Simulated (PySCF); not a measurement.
# PhCH2CF2CH3: NMR shifts in solvents, part 2 of 2

PySCF 2.14.0. Atoms count from 0. Earlier steps stand in the parts before.

**5. Nuclear shieldings: WP04/pcSseg-1 in chloroform**

The job: settings as JSON, then the geometry in Å.

```
{"job": {"kind": "nmr", "xc": "WP04", "basis": "pcSseg-1", "solvent": "chloroform", "pop": false}, "charge": 0, "multiplicity": 1}
C      2.290797     0.108588     1.006254
C      1.973069    -0.971925     0.007890
F      3.128680    -1.383416    -0.588711
F      1.487990    -2.059219     0.677485
C      0.994133    -0.600540    -1.096724
C     -0.330654    -0.092497    -0.600797
C     -0.649804     1.266942    -0.683713
C     -1.865430     1.748156    -0.200214
C     -2.782032     0.872133     0.377222
C     -2.473936    -0.485293     0.465452
C     -1.259741    -0.964508    -0.019520
H      2.718312     0.982979     0.497158
H      1.379342     0.412173     1.537326
H      3.021549    -0.279761     1.728641
H      0.867676    -1.507900    -1.707727
H      1.484822     0.153228    -1.729378
H      0.064177     1.958857    -1.139740
H     -2.097987     2.812984    -0.278434
H     -3.736695     1.245501     0.755409
H     -3.188342    -1.179194     0.915133
H     -1.020592    -2.027361     0.058287
```

With the program's defaults for keys left out, this is: GIAO WP04/pcSseg-1 NMR shielding, non-relativistic, IEF-PCM chloroform.

Output:

```text
coarse grid: 18152 points
cycle   1  E = -560.3867403036  dE =  1.421e+00  |g| = 1.181e+00  |ddm| = 4.458e+00
cycle   2  E = -560.1582437809  dE =  2.285e-01  |g| = 1.708e+00  |ddm| = 1.943e+00
cycle   3  E = -560.6231837588  dE = -4.649e-01  |g| = 1.888e-01  |ddm| = 1.137e+00
cycle   4  E = -560.6305091499  dE = -7.325e-03  |g| = 5.429e-02  |ddm| = 1.872e-01
cycle   5  E = -560.6310858868  dE = -5.767e-04  |g| = 2.415e-02  |ddm| = 6.774e-02
cycle   6  E = -560.6312327168  dE = -1.468e-04  |g| = 6.744e-03  |ddm| = 2.577e-02
cycle   7  E = -560.6312443865  dE = -1.167e-05  |g| = 1.538e-03  |ddm| = 6.204e-03
cycle   8  E = -560.6312448858  dE = -4.993e-07  |g| = 2.841e-04  |ddm| = 1.344e-03
final grid: 177800 points
cycle   9  E = -560.7445098056  dE = -8.296e-05  |g| = 1.150e-02  |ddm| = 6.094e-02
cycle  10  E = -560.7444863060  dE =  2.350e-05  |g| = 1.654e-02  |ddm| = 2.158e-02
cycle  11  E = -560.7445380990  dE = -5.179e-05  |g| = 1.848e-03  |ddm| = 1.200e-02
cycle  12  E = -560.7445387582  dE = -6.592e-07  |g| = 3.755e-04  |ddm| = 1.655e-03
cycle  13  E = -560.7445387788  dE = -2.054e-08  |g| = 2.397e-04  |ddm| = 4.842e-04
cycle  14  E = -560.7445387941  dE = -1.535e-08  |g| = 4.041e-05  |ddm| = 2.487e-04
cycle  15  E = -560.7445387945  dE = -3.783e-10  |g| = 1.265e-05  |ddm| = 4.477e-05
converged SCF energy = -560.7445387945

GIAO shielding tensors (ppm)
atom      isotropic    diamagn.    paramagn.     s11        s22        s33       span
  0 C      148.482     251.677    -103.195    134.700    140.713    170.033     35.333
  1 C       39.839     250.264    -210.424     25.237     39.016     55.265     30.028
  2 F      289.309     474.648    -185.340    187.323    333.678    346.925    159.602
  3 F      294.782     482.136    -187.354    203.512    327.714    353.120    149.608
  4 C      126.308     250.550    -124.242    111.267    124.006    143.652     32.385
  5 C       31.413     263.379    -231.966    -72.696      6.109    160.825    233.521
  6 C       36.350     253.926    -217.576    -71.130     30.829    149.351    220.480
  7 C       38.908     254.802    -215.894    -71.883     26.277    162.330    234.213
  8 C       39.390     254.452    -215.062    -71.013     24.839    164.345    235.357
  9 C       38.817     254.824    -216.008    -72.093     25.659    162.885    234.978
 10 C       36.253     253.233    -216.980    -72.496     24.077    157.179    229.675
 11 H       30.157      30.605      -0.448     26.497     28.506     35.468      8.971
 12 H       30.464      33.882      -3.418     25.801     32.323     33.267      7.467
 13 H       29.906      26.850       3.055     26.315     27.679     35.723      9.408
 14 H       28.240      30.344      -2.104     25.479     27.529     31.712      6.232
 15 H       28.768      32.337      -3.569     24.850     28.954     32.500      7.650
 16 H       24.414      34.555     -10.140     20.864     23.191     29.188      8.325
 17 H       24.286      30.104      -5.818     20.921     24.656     27.280      6.359
 18 H       24.292      28.826      -4.534     21.039     24.935     26.901      5.862
 19 H       24.269      30.102      -5.832     20.841     24.569     27.397      6.556
 20 H       24.147      34.353     -10.206     20.078     22.491     29.872      9.795
```

Wall time 41 s (1 thread, shared host).

Key values: δ C5 141.7, C6 136.8, C7 134.3, C8 133.7, H17 7.27, H16 7.27 ppm (means over like atoms).

**6. Shielding tensors: wB97X-D/pcSseg-1 in chloroform**

Settings changed since step 5:

```diff
@@ -1,2 +1,2 @@
-{"job": {"kind": "nmr", "xc": "WP04", "basis": "pcSseg-1", "solvent": "chloroform", "pop": false}, "charge": 0, "multiplicity": 1}
+{"job": {"kind": "nmr", "xc": "wB97X-D", "basis": "pcSseg-1", "solvent": "chloroform", "pop": false}, "charge": 0, "multiplicity": 1}
 C      2.290797     0.108588     1.006254
```

With the program's defaults for keys left out, this is: GIAO wB97X-D/pcSseg-1 NMR shielding, non-relativistic, IEF-PCM chloroform.

Output:

```text
coarse grid: 18152 points
cycle   1  E = -548.2579575075  dE =  2.059e+00  |g| = 7.704e-01  |ddm| = 4.235e+00
cycle   2  E = -548.2627729152  dE = -4.815e-03  |g| = 8.557e-01  |ddm| = 9.990e-01
cycle   3  E = -548.3700736957  dE = -1.073e-01  |g| = 5.639e-02  |ddm| = 4.521e-01
cycle   4  E = -548.3706917513  dE = -6.181e-04  |g| = 2.781e-02  |ddm| = 7.631e-02
cycle   5  E = -548.3708673219  dE = -1.756e-04  |g| = 4.375e-03  |ddm| = 3.431e-02
cycle   6  E = -548.3708721723  dE = -4.850e-06  |g| = 1.823e-03  |ddm| = 5.846e-03
final grid: 177800 points
cycle   7  E = -548.4537517073  dE = -2.561e-04  |g| = 8.379e-03  |ddm| = 6.197e-02
cycle   8  E = -548.4537533838  dE = -1.677e-06  |g| = 8.649e-03  |ddm| = 1.345e-02
cycle   9  E = -548.4537642588  dE = -1.087e-05  |g| = 6.723e-04  |ddm| = 5.327e-03
cycle  10  E = -548.4537643630  dE = -1.042e-07  |g| = 3.598e-04  |ddm| = 1.457e-03
cycle  11  E = -548.4537643930  dE = -2.994e-08  |g| = 3.897e-05  |ddm| = 3.770e-04
cycle  12  E = -548.4537643938  dE = -8.490e-10  |g| = 1.801e-05  |ddm| = 1.240e-04
converged SCF energy = -548.4537643938

GIAO shielding tensors (ppm)
atom      isotropic    diamagn.    paramagn.     s11        s22        s33       span
  0 C      160.930     251.030     -90.100    146.281    153.453    183.057     36.776
  1 C       57.816     248.021    -190.205     43.757     55.338     74.352     30.595
  2 F      290.509     472.283    -181.775    193.634    336.349    341.543    147.910
  3 F      296.345     479.075    -182.730    212.433    321.907    354.694    142.261
  4 C      138.225     247.817    -109.592    124.009    135.350    155.316     31.306
  5 C       42.212     263.180    -220.967    -65.635     16.085    176.187    241.823
  6 C       46.843     252.612    -205.769    -62.336     41.919    160.947    223.283
  7 C       49.052     254.567    -205.515    -64.193     35.554    175.795    239.989
  8 C       50.013     254.920    -204.907    -62.806     34.775    178.070    240.876
  9 C       48.991     254.529    -205.539    -64.326     34.882    176.416    240.743
 10 C       47.038     252.033    -204.994    -63.387     34.821    169.680    233.067
 11 H       30.062      30.140      -0.078     26.100     28.219     35.866      9.766
 12 H       30.351      32.154      -1.803     25.371     32.188     33.492      8.122
 13 H       29.729      27.270       2.459     25.859     27.283     36.044     10.186
 14 H       28.053      30.219      -2.166     25.045     27.252     31.863      6.818
 15 H       28.603      31.736      -3.133     24.442     28.671     32.697      8.255
 16 H       23.891      33.238      -9.347     20.277     22.759     28.638      8.361
 17 H       23.741      29.725      -5.984     20.299     24.283     26.641      6.343
 18 H       23.762      28.782      -5.020     20.446     24.633     26.208      5.762
 19 H       23.720      29.724      -6.004     20.207     24.189     26.764      6.558
 20 H       23.638      33.012      -9.374     19.423     22.084     29.406      9.983
```

It took 52 s on 1 thread, shared host.

This run: δ C5 143.1, C6 138.3, C7 136.3, C8 135.3, H17 7.63, H18 7.60 ppm (means over like atoms).

**7. Comparing the runs: NMR shifts**

Shifts (ppm) of some atoms, chosen among heavy atoms and hydrogens apart, means over like atoms, with basis size and wall time (the measured row can stand on another reference than the computed rows):

| run | C6 | C7 | C8 | C1 | H17 | H18 | F2 | functions | time |
| --- | --- | --- | --- | --- | --- | --- | --- | --- | --- |
| PBE0/pcSseg-1 in chloroform | 137.2 | 135.1 | 134.1 | 127.3 | 7.62 | 7.59 | -109.7 | 237 | 43 s |
| PBE0/pcSseg-1 in dimethylsulfoxide | 137.7 | 135.5 | 134.5 | 128.0 | 7.68 | 7.65 | -109.9 | 237 | 41 s |
| WP04/pcSseg-1 in chloroform | 136.8 | 134.3 | 133.7 | 133.3 | 7.27 | 7.26 | -112.1 | 237 | 41 s |
| wB97X-D/pcSseg-1 in chloroform | 138.3 | 136.3 | 135.3 | 127.5 | 7.63 | 7.60 | -104.0 | 237 | 52 s |
| measured | – | – | – | – | – | – | -89.6 | – | – |

Measured: G. Saielli, R. Bini, A. Bagno, Computational 19F NMR. 2. Organic compounds, RSC Adv. 2014, ESI (exp. from Berger-Braun-Kalinowski 1994 and Everett 1995).

**8. Results**

This closing draws on all 2 parts.

| quantity | value |
| --- | --- |
| point group | C1 |
| rotational constants (main isotopes) | 2.51, 0.65, 0.60 GHz |
| ¹³C shifts against TMS (PBE0/pcSseg-1, chloroform, means over atoms taken as alike) | 141.7, 137.2, 135.1, 134.1, 127.3, 47.3, 23.5 ppm |
| ¹H shifts against TMS (PBE0/pcSseg-1, chloroform, means over atoms taken as alike) | 7.62, 7.59, 7.58, 3.05, 1.29 ppm |
| ¹⁹F shifts against CFCl3 (PBE0/pcSseg-1, chloroform, means over atoms taken as alike) | -109.7 ppm |
| measured, and computed on the same scale | F2 δ -89.6, -109.7 ppm |
| range of the shift of C1 (PBE0/pcSseg-1 runs) | 127.3 to 128.0 ppm |

**Reading.** Relaxing lowered the energy by 0.068 eV in 5 steps; the close pair that moved most is C6–H16, from 1.081 to 1.094 Å. The one measured ¹⁹F shift is missed by -20.1 ppm (computed less measured, unscaled). Vibration and temperature are missing from the calculation, and it holds one conformer, so part of the miss against the measured shifts is not the functional's. NICS(1)zz of -29 ppm above the planar ring from C5 marks a diatropic (aromatic) ring current. At one level, PBE0/pcSseg-1: Across the 2 runs the shift of C1 moves most, between 127.3 (PBE0/pcSseg-1 in chloroform) and 128.0 ppm (PBE0/pcSseg-1 in dimethylsulfoxide). Part of that comes from the computed reference.
